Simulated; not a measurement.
# PC: a trial structure relaxed, part 3 of 3

The task: take a trial cell of PC to zero force and stress.

DFT PBE, scalar-relativistic, plane waves, PAW.

### Step 6. Full relaxation

The end of the coarse run is made exact in the group found at a tolerance of 0.06 Å and reduced to its primitive cell.

Contents of input.yaml:

```yaml
crystal:
  lattice:
    - [3.010191323, 0.0, 0.0]
    - [-1.5050956615, 2.6069021559, 0.0]
    - [0.0, 0.0, 4.9718218875]
  atoms:
    - { symbol: P, position: [0.6666666667, 0.3333333333, 0.1819994209] }
    - { symbol: P, position: [0.3333333333, 0.6666666667, 0.8180005791] }
    - { symbol: C, position: [0.0, 0.0, 0.6542540416] }
    - { symbol: C, position: [0.0, 0.0, 0.3457459584] }
basis:
  ecutwfc: 420
kpoints:
  mp_grid: { grid: [18, 18, 10] }
hamiltonian:
  xc: pbe
scf:
  occupations: { method: gaussian, width: 0.1 }
output:
  forces: true
  stress: true
  eigenvalues: true
relax:
  adjacent_minimum: "off"
  f_tol: 0.01
  max_steps: 80
  cell: { stress_tol: 0.05 }
```

Run with:

```
dft run input.yaml --threads 1 --pin off --max-ram 2560MiB --backend cpu --events-out ev --progress --plain --runs-dir out
```

The program printed:

```text
Warning: RAYON_NUM_THREADS=1 ignored (pool sized by the plan → 1); use --threads N
Engine: dft, aarch64-unknown-linux-gnu
Pseudopotentials: kind: paw
Pseudopotential: P, paw, valence charge 5, recommended cutoff 420 eV (normal), P.paw
Pseudopotential: C, paw, valence charge 4, recommended cutoff 420 eV (normal), C.paw
Functional definition: PBE
  parameter kappa = 0.804
  parameter beta = 0.06672455060314922
  exchange = pbe_x(kappa = kappa, mu = beta*pi^2/3)
  correlation = pbe_c(beta = beta)
Crystal: 4 atoms, lattice volume = 39.015 Å³
Basis set: ecut = 420 eV, 749 PW (Γ), exchange–correlation on 48×48×72 points (8 copies of the dense FFT grid, shifted against one another)
Bands: 13, of which v1, the nominal top of the filled ones, is band 9 counted from 1 (8 counted from 0)
Symmetry: 12 space group operations
Space group: P-3m1 (ITA 164), of the structure as read, at distance tolerance 3.4e-5 Å
k-points: 330 of 3240
Non-local potential: P, projectors of the file, l = 0: 2, l = 1: 2, l = 2: 2
Non-local potential: C, projectors of the file, l = 0: 2, l = 1: 2, l = 2: 1
PAW form: soft (Blöchl's): semilocal exchange-correlation on the pseudo side does not see the compensation charge
PAW one-centre angular grid: P, 110 points (default); XC on 64 Gauss nodes
PAW one-centre angular grid: C, 110 points (default); XC on 64 Gauss nodes
Initial density: superposition of atomic densities (neutral atoms: chi_scale 0, normalization atom), corrected by the library's trained network
Initial wavefunctions: pseudopotential atomic-orbital guess
Functional: x = pbe(κ = 0.804, μ = 0.2195149727645171), c = pbe(β = 0.06672455060314922)
SCF iter   1: F=—  HF=-2011.352578 eV  |F-HF|=—  |Δ(HF+E_count)|=         —  Δρ=7.25e-3  dr2=3.33e-2  ethr=1.77e-3  ⟨swp⟩=5.2  Hψ=26829  notcnv=0
preconditioner: auto → none  [metal: Δε(μ)=0.034 eV  Ē_g=11.977 eV  σ=0.100 eV  W_gap=0.19  n_scr=2 (ndim 8)  ℏωp=25.2 eV  f_vac=0.000  D(μ)=0.33/eV (n_scr^D=0)  sad-step TF]
SCF iter   2: F=—  HF=-2011.347535 eV  |F-HF|=—  |Δ(HF+E_count)|=   5.04e-3  Δρ=4.50e-3  dr2=1.34e-2  ethr=1.85e-4  ⟨swp⟩=1.0  Hψ=6930  notcnv=0
SCF iter   3: F=—  HF=-2011.344521 eV  |F-HF|=—  |Δ(HF+E_count)|=   3.01e-3  Δρ=1.13e-3  dr2=5.36e-4  ethr=7.45e-5  ⟨swp⟩=2.3  Hψ=6340  notcnv=0
SCF iter   4: F=—  HF=-2011.344383 eV  |F-HF|=—  |Δ(HF+E_count)|=   1.38e-4  Δρ=4.01e-4  dr2=9.74e-5  ethr=2.98e-6  ⟨swp⟩=2.0  Hψ=6945  notcnv=0
SCF iter   5: F=—  HF=-2011.344368 eV  |F-HF|=—  |Δ(HF+E_count)|=   1.53e-5  Δρ=8.91e-5  dr2=9.29e-6  ethr=5.41e-7  ⟨swp⟩=2.0  Hψ=6069  notcnv=0
SCF iter   6: F=—  HF=-2011.344367 eV  |F-HF|=—  |Δ(HF+E_count)|=   9.76e-7  Δρ=3.31e-5  dr2=6.69e-7  ethr=5.16e-8  ⟨swp⟩=2.5  Hψ=6033  notcnv=0
SCF iter   7: F=-2011.344367 eV  HF=-2011.344367 eV  |F-HF|=7.75e-9  |Δ(HF+E_count)|=   5.77e-8  Δρ=6.78e-6  dr2=3.23e-8  ethr=5.56e-10  ⟨swp⟩=6.1  Hψ=22185  notcnv=0
SCF 1 converged in 7 iterations: F = -2011.344367 eV  dr2 = 3.23e-8
relax step   1: F+E_penalty+E_count = -2011.34436681 eV  Δ(F+E_penalty+E_count) = +0.000e0 eV  max|allowed force component| = 8.054e-2 eV/Å  Δτ_max = 0.0000 Å  P = +0.110 GPa  Ω = 39.015 Å³  (7 SCF iters, dr2 threshold 1.00e-7 eV, accepted)
Crystal: 4 atoms, lattice volume = 39.002 Å³
Initial density: handed on by an earlier stage of this run
Initial wavefunctions: those handed on with the density
iter 1 solved again at ethr=2.88e-7 eV; its pass at ethr=3.10e-3 eV (dr2=5.19e-5 eV) is discarded
SCF iter   1: F=—  HF=-2011.344709 eV  |F-HF|=—  |Δ(HF+E_count)|=         —  Δρ=3.78e-4  dr2=5.36e-5  ethr=2.88e-7  ⟨swp⟩=2.7  Hψ=30898  notcnv=0
preconditioner: auto → none  [metal: Δε(μ)=0.008 eV  Ē_g=11.987 eV  σ=0.100 eV  W_gap=0.04  n_scr=2 (ndim 8)  ℏωp=25.2 eV  f_vac=0.000  D(μ)=0.33/eV (n_scr^D=0)]
SCF iter   2: F=—  HF=-2011.344704 eV  |F-HF|=—  |Δ(HF+E_count)|=   5.45e-6  Δρ=1.95e-4  dr2=2.98e-5  ethr=2.88e-7  ⟨swp⟩=2.0  Hψ=6304  notcnv=0
SCF iter   3: F=—  HF=-2011.344697 eV  |F-HF|=—  |Δ(HF+E_count)|=   6.13e-6  Δρ=1.15e-4  dr2=2.96e-6  ethr=1.65e-7  ⟨swp⟩=2.0  Hψ=5979  notcnv=0
SCF iter   4: F=-2011.344697 eV  HF=-2011.344697 eV  |F-HF|=2.07e-9  |Δ(HF+E_count)|=   1.15e-7  Δρ=2.81e-5  dr2=1.48e-7  ethr=2.22e-9  ⟨swp⟩=3.0  Hψ=17933  notcnv=0
SCF 2 converged in 4 iterations: F = -2011.344697 eV  dr2 = 1.48e-7
relax step   2: F+E_penalty+E_count = -2011.34469739 eV  Δ(F+E_penalty+E_count) = -3.306e-4 eV  max|allowed force component| = 4.636e-2 eV/Å  Δτ_max = 0.0022 Å  P = +0.047 GPa  Ω = 39.002 Å³  energy of the carried Pulay correction = +2.390e-5 eV  (4 SCF iters, dr2 threshold 4.00e-7 eV, accepted)
Crystal: 4 atoms, lattice volume = 38.988 Å³
iter 1 solved again at ethr=1.01e-7 eV; its pass at ethr=3.10e-3 eV (dr2=1.81e-5 eV) is discarded
SCF iter   1: F=—  HF=-2011.344807 eV  |F-HF|=—  |Δ(HF+E_count)|=         —  Δρ=2.83e-4  dr2=1.73e-5  ethr=1.01e-7  ⟨swp⟩=2.6  Hψ=31435  notcnv=0
preconditioner: auto → none  [metal: Δε(μ)=0.006 eV  Ē_g=11.987 eV  σ=0.100 eV  W_gap=0.03  n_scr=2 (ndim 8)  ℏωp=25.2 eV  f_vac=0.000  D(μ)=0.33/eV (n_scr^D=0)]
SCF iter   2: F=—  HF=-2011.344804 eV  |F-HF|=—  |Δ(HF+E_count)|=   2.39e-6  Δρ=1.26e-4  dr2=4.62e-6  ethr=9.62e-8  ⟨swp⟩=2.1  Hψ=6219  notcnv=0
SCF iter   3: F=—  HF=-2011.344804 eV  |F-HF|=—  |Δ(HF+E_count)|=   2.43e-7  Δρ=7.61e-5  dr2=3.05e-6  ethr=2.57e-8  ⟨swp⟩=2.0  Hψ=6157  notcnv=0
SCF iter   4: F=-2011.344804 eV  HF=-2011.344804 eV  |F-HF|=1.25e-8  |Δ(HF+E_count)|=   4.66e-7  Δρ=1.48e-5  dr2=3.83e-8  ethr=7.46e-10  ⟨swp⟩=3.8  Hψ=18301  notcnv=0
SCF 3 converged in 4 iterations: F = -2011.344804 eV  dr2 = 3.83e-8
relax step   3: F+E_penalty+E_count = -2011.34480390 eV  Δ(F+E_penalty+E_count) = -1.065e-4 eV  max|allowed force component| = 9.616e-3 eV/Å  Δτ_max = 0.0024 Å  P = -0.002 GPa  Ω = 38.988 Å³  energy of the carried Pulay correction = +4.985e-5 eV  (4 SCF iters, dr2 threshold 1.34e-7 eV, accepted)
Crystal: 4 atoms, lattice volume = 38.993 Å³
iter 1 solved again at ethr=4.49e-9 eV; its pass at ethr=3.10e-3 eV (dr2=8.09e-7 eV) is discarded
SCF iter   1: F=—  HF=-2011.344807 eV  |F-HF|=—  |Δ(HF+E_count)|=         —  Δρ=5.74e-5  dr2=9.07e-7  ethr=4.49e-9  ⟨swp⟩=2.5  Hψ=30879  notcnv=0
preconditioner: auto → none  [metal: Δε(μ)=0.006 eV  Ē_g=11.987 eV  σ=0.100 eV  W_gap=0.03  n_scr=2 (ndim 8)  ℏωp=25.2 eV  f_vac=0.000  D(μ)=0.32/eV (n_scr^D=0)]
SCF iter   2: F=—  HF=-2011.344806 eV  |F-HF|=—  |Δ(HF+E_count)|=   1.05e-6  Δρ=2.49e-5  dr2=2.40e-7  ethr=4.49e-9  ⟨swp⟩=2.3  Hψ=6397  notcnv=0
SCF iter   3: F=—  HF=-2011.344806 eV  |F-HF|=—  |Δ(HF+E_count)|=   1.22e-8  Δρ=1.55e-5  dr2=1.39e-7  ethr=3.65e-10  ⟨swp⟩=5.1  Hψ=16721  notcnv=0
SCF iter   4: F=-2011.344806 eV  HF=-2011.344806 eV  |F-HF|=6.81e-10  |Δ(HF+E_count)|=   2.58e-8  Δρ=4.11e-6  dr2=2.51e-9  ethr=3.65e-10  ⟨swp⟩=3.1  Hψ=16777  notcnv=0
SCF 4 converged in 4 iterations: F = -2011.344806 eV  dr2 = 2.51e-9
relax step   4: F+E_penalty+E_count = -2011.34480586 eV  Δ(F+E_penalty+E_count) = -1.955e-6 eV  max|allowed force component| = 8.769e-3 eV/Å  Δτ_max = 0.0003 Å  P = -0.009 GPa  Ω = 38.993 Å³  energy of the carried Pulay correction = +4.086e-5 eV  (4 SCF iters, dr2 threshold 6.57e-8 eV, accepted)
Initial wavefunctions: pseudopotential atomic-orbital guess (no wavefunctions were taken with the density)
iter 1 solved again at ethr=1.13e-7 eV; its pass at ethr=3.10e-3 eV (dr2=2.03e-5 eV) is discarded
SCF iter   1: F=—  HF=-2011.344753 eV  |F-HF|=—  |Δ(HF+E_count)|=         —  Δρ=8.42e-6  dr2=4.99e-9  ethr=1.13e-7  ⟨swp⟩=3.1  Hψ=39934  notcnv=0
eigensolver tolerance schedule: the retry pair's looser diagonalisation over-reported the residual by 4069.41 of it (diagonalisation noise at 0.17 of the residual, at the tolerance the schedule requests for it); recorded, not acted on — ethr = c·dr2/N_el stays at c = 1.0e-1
SCF iter   2: F=—  HF=-2011.344753 eV  |F-HF|=—  |Δ(HF+E_count)|=   4.87e-7  Δρ=4.27e-6  dr2=1.25e-9  ethr=2.77e-11  ⟨swp⟩=3.0  Hψ=8576  notcnv=0
SCF iter   3: F=—  HF=-2011.344753 eV  |F-HF|=—  |Δ(HF+E_count)|=   2.48e-9  Δρ=8.94e-7  dr2=5.33e-10  ethr=6.93e-12  ⟨swp⟩=2.0  Hψ=7110  notcnv=0
SCF iter   4: F=-2011.344753 eV  HF=-2011.344753 eV  |F-HF|=9.09e-12  |Δ(HF+E_count)|=  1.15e-10  Δρ=2.06e-7  dr2=1.79e-11  ethr=1.00e-12  ⟨swp⟩=3.7  Hψ=18088  notcnv=0
SCF 5 converged in 4 iterations: F = -2011.344753 eV  dr2 = 1.79e-11
relax step   5: F+E_penalty+E_count = -2011.34475258 eV  Δ(F+E_penalty+E_count) = +5.328e-5 eV  max|allowed force component| = 8.901e-3 eV/Å  Δτ_max = 0.0000 Å  P = -0.010 GPa  Ω = 38.993 Å³  stress off target by 4.54e-2 GPa  SCF on the basis re-selected at this cell (its energy is not comparable with the rows above)  (4 SCF iters)
basis re-selected at this cell: Δ(F+E_penalty+E_count) = +5.328e-5 eV, ΔP = -0.002 GPa vs the last step (what re-selecting the basis moved, of the pressure what is left beyond the Pulay correction that the steps carried, after the strain that the cell walked since its last selection, with what the two solves' SCF thresholds leave and, on support functions, any second-order correction that the steps lacked; it is no measure of the basis error at this ecutwfc). This SCF's stress stands 4.54e-2 GPa from its target on what of the cell is left free (relax.cell.stress_tol is 5.00e-2 GPa) and its largest allowed force component is 8.90e-3 eV/Å (relax.f_tol is 1.00e-2 eV/Å): within both
SCF converged after 4 iterations
Free energy (F): -2011.344753 eV
Harris-Foulkes:  -2011.344753 eV  (|F-HF|=9.09e-12)
Internal energy: -2011.343128 eV  (E = F + TS)
E sigma→0 (E₀):  -2011.343940 eV
Entropy (-TS):   -0.001624 eV (-0.406 meV/atom)
Fermi energy:    14.017000 eV
--- Per-component energies (eV) ---
  E_band       = 81.242156
  E_kinetic    = 327.905838
  E_local      = -200.001640  (includes V_loc(G=0)·N_el)
  E_nonlocal   = 118.705455
  E_hartree    = 53.815042
  E_xc         = -222.760573
  E_vxc        = -245.763256  (∫ρ·V_xc dr)
  E_paw        = -1336.105574  (= ΣΔE_a)
  E_vpaw       = -27.234355  (= ΣTr[D̂ρ^β])
  E_aug_tail   = 0.000021  (compensation charges beyond the density's cutoff)
  E_ewald      = -752.901696
  E_smearing   = -0.001624  (= −TS)
  E_closure    = -0.000000  (closes the sum)
  Σ components = -2011.344753   (vs F -2011.344753, Δ=0.00e0)
--- Forces (eV/Å), atoms counted from 1 ---
  atom   1  P     -0.00000000    -0.00000000    -0.00090515
  atom   2  P      0.00000000     0.00000000     0.00090515
  atom   3  C      0.00000000     0.00000000    -0.00890052
  atom   4  C      0.00000000    -0.00000000     0.00890052
  max |Σ_I F_I| component: 3.70e-17 eV/Å
--- Stress (GPa, compression-positive) ---
        0.007166      -0.000000       0.000000
        0.000000       0.007166      -0.000000
        0.000000       0.000000      -0.045417
  P = ⅓ Tr σ = -0.0104 GPa (-0.104 kbar)
--- Band table (eV; the first three rows and the last of 330) ---
  k-point 0: bands = ["-6.4429", "-2.3714", "-0.0748", "8.7168", "8.7168", "9.7164", "11.2479", "11.2479", "14.6967", "14.9785", "14.9785", "15.5913", "16.3818"]
  k-point 1: bands = ["-6.3931", "-2.6923", "0.3291", "8.7348", "8.7348", "9.3800", "11.2292", "11.2292", "14.7208", "14.9109", "14.9109", "15.8339", "16.3494"]
  k-point 2: bands = ["-6.2444", "-3.3257", "1.2079", "8.5291", "8.7835", "8.7835", "11.1762", "11.1762", "14.7557", "14.7557", "14.7926", "16.1987", "16.4410"]
  k-point 329: bands = ["-1.9119", "0.8307", "0.9866", "0.9866", "3.6604", "3.6604", "6.6675", "11.0350", "11.0350", "13.3245", "16.4122", "16.4122", "20.4082"]
--- Relaxed structure (4 steps of the walk, 4 accepted, 1 SCFs on fresh bases) ---
  F+E_penalty+E_count = -2011.34475258 eV   max|allowed force component| = 8.901e-3 eV/Å   (the final SCF, on the basis selected at the relaxed cell)
  cell:  # Å, volume = 38.9932 Å³
    - [3.01155794251428, 1.3674552027469403e-33, -3.925532599391624e-19]
    - [-1.50577897125714, 2.6080856831861627, 1.962766299695819e-19]
    - [-6.4836572841354925e-19, -5.081794377821381e-33, 4.964507139314635]
  atoms:
    - { symbol: P, position: [0.6666666666666667, 0.33333333333333337, 0.18115200794977285] }
    - { symbol: P, position: [0.3333333333333333, 0.6666666666666667, 0.818847992050227] }
    - { symbol: C, position: [5.800345245636239e-20, 1.4529360894265863e-33, 0.6545279799173033] }
    - { symbol: C, position: [-5.800345245636208e-20, -1.3544319477705465e-33, 0.34547202008269673] }
```

Wall time 41 s (1 thread of Arm Neoverse V2, shared host); peak memory 0.44 GiB.

The steps of the relaxation:

```csv
step,energy from step 1 (eV/cell),largest force component (eV/Å),pressure (GPa),volume (Å³)
1,0.0000,0.0805,0.11,39.02
2,-0.0003,0.0464,0.05,39.00
3,-0.0004,0.0096,0.00,38.99
4,-0.0004,0.0088,-0.01,38.99
5,-0.0004,0.0089,-0.01,38.99
```

Step 1 is the start. Step 5 repeats the geometry before it on a plane-wave basis chosen anew for that cell, so its energy need not be comparable with the rows above.

|  | before | after | change |
| --- | --- | --- | --- |
| a (Å) | 3.010 | 3.012 | 0.0 % |
| b (Å) | 3.010 | 3.012 | 0.0 % |
| c (Å) | 4.972 | 4.965 | -0.1 % |
| volume (Å³/atom) | 9.75 | 9.75 | -0.1 % |
| shortest distance (Å) | 1.534 | 1.534 | 0.0 % |
| space group (0.01 Å) | P-3m1 | P-3m1 | same |

The run keeps the 12 symmetry operations of the start, so it could not have lowered the symmetry.

### Step 7. Changing settings: eigensolver.kind davidson

Contents of input.yaml:

```yaml
crystal:
  lattice:
    - [3.0115579425, 0.0, 0.0]
    - [-1.5057789713, 2.6080856832, 0.0]
    - [0.0, 0.0, 4.9645071393]
  atoms:
    - { symbol: P, position: [0.6666666667, 0.3333333333, 0.1811520079] }
    - { symbol: P, position: [0.3333333333, 0.6666666667, 0.8188479921] }
    - { symbol: C, position: [0.0, 0.0, 0.6545279799] }
    - { symbol: C, position: [0.0, 0.0, 0.3454720201] }
basis:
  ecutwfc: 420
kpoints:
  mp_grid: { grid: [18, 18, 10] }
hamiltonian:
  xc: pbe
scf:
  occupations: { method: gaussian, width: 0.1 }
  eigensolver: { kind: davidson }
output:
  forces: true
  eigenvalues: true
  stress: true
```

Run with:

```
dft run input.yaml --threads 1 --pin off --max-ram 2560MiB --backend cpu --events-out ev --progress --plain --runs-dir out
```

The program printed, cut to the lines that bear on the results:

```text
Warning: RAYON_NUM_THREADS=1 ignored (pool sized by the plan → 1); use --threads N
[...]
Pseudopotentials: kind: paw
Pseudopotential: P, paw, valence charge 5, recommended cutoff 420 eV (normal), P.paw
Pseudopotential: C, paw, valence charge 4, recommended cutoff 420 eV (normal), C.paw
Functional definition: PBE
[...]
Crystal: 4 atoms, lattice volume = 38.993 Å³
[...]
  atom   3  C      0.00000000     0.00000000    -0.00878330
  atom   4  C      0.00000000    -0.00000000     0.00878330
[...]
--- Stress (GPa, compression-positive) ---
        0.007327      -0.000000       0.000000
        0.000000       0.007327       0.000000
        0.000000       0.000000      -0.045475
  P = ⅓ Tr σ = -0.0103 GPa (-0.103 kbar)
--- Band table (eV; the first three rows and the last of 330) ---
  k-point 0: bands = ["-6.4429", "-2.3714", "-0.0748", "8.7168", "8.7168", "9.7164", "11.2479", "11.2479", "14.6967", "14.9784", "14.9784", "15.5912", "16.3818"]
[...]
```

Wall time 10 s (1 thread of Arm Neoverse V2, shared host); peak memory 0.36 GiB.

| run | ending | energy change | pressure (GPa) | gap (eV) | force (eV/Å) | cycles | time |
| --- | --- | --- | --- | --- | --- | --- | --- |
| step 6 | converged | 0 | 0.0 | 0.00 | 0.01 | - | 41 s |
| variant | converged | 0.0 meV/atom | 0.0 | 0.00 | 0.01 | 7 | 10 s |

The changed solver doesn't alter the result here (within 0.5 meV/atom).

### Step 8. Results

This closing draws on all 3 parts. Changes of volume or cell count from the first structure of part 1.

```
                              quantity                                                                       value
symmetry at the end (tolerance 0.05 Å)                                                 space group P-3m1 (No. 164)
                     conventional cell  a = 3.012 Å, b = 3.012 Å, c = 4.965 Å, α = 90.00°, β = 90.00°, γ = 120.00°
                                volume                                                                9.75 Å³/atom
     energy over the elements, black P                                                               +0.47 eV/atom
                       gap on the mesh                                                                none (metal)
```

What this shows: The symmetry goes from space group C2 (No. 5) to space group P-3m1 (No. 164), and the volume per atom grows by 55.2 % from the first guess. The formation energy is positive, so the separate elements lie lower. No finished test with a distortion of lower symmetry is shown, so the end may be a saddle point. Other magnetic orders were not searched.
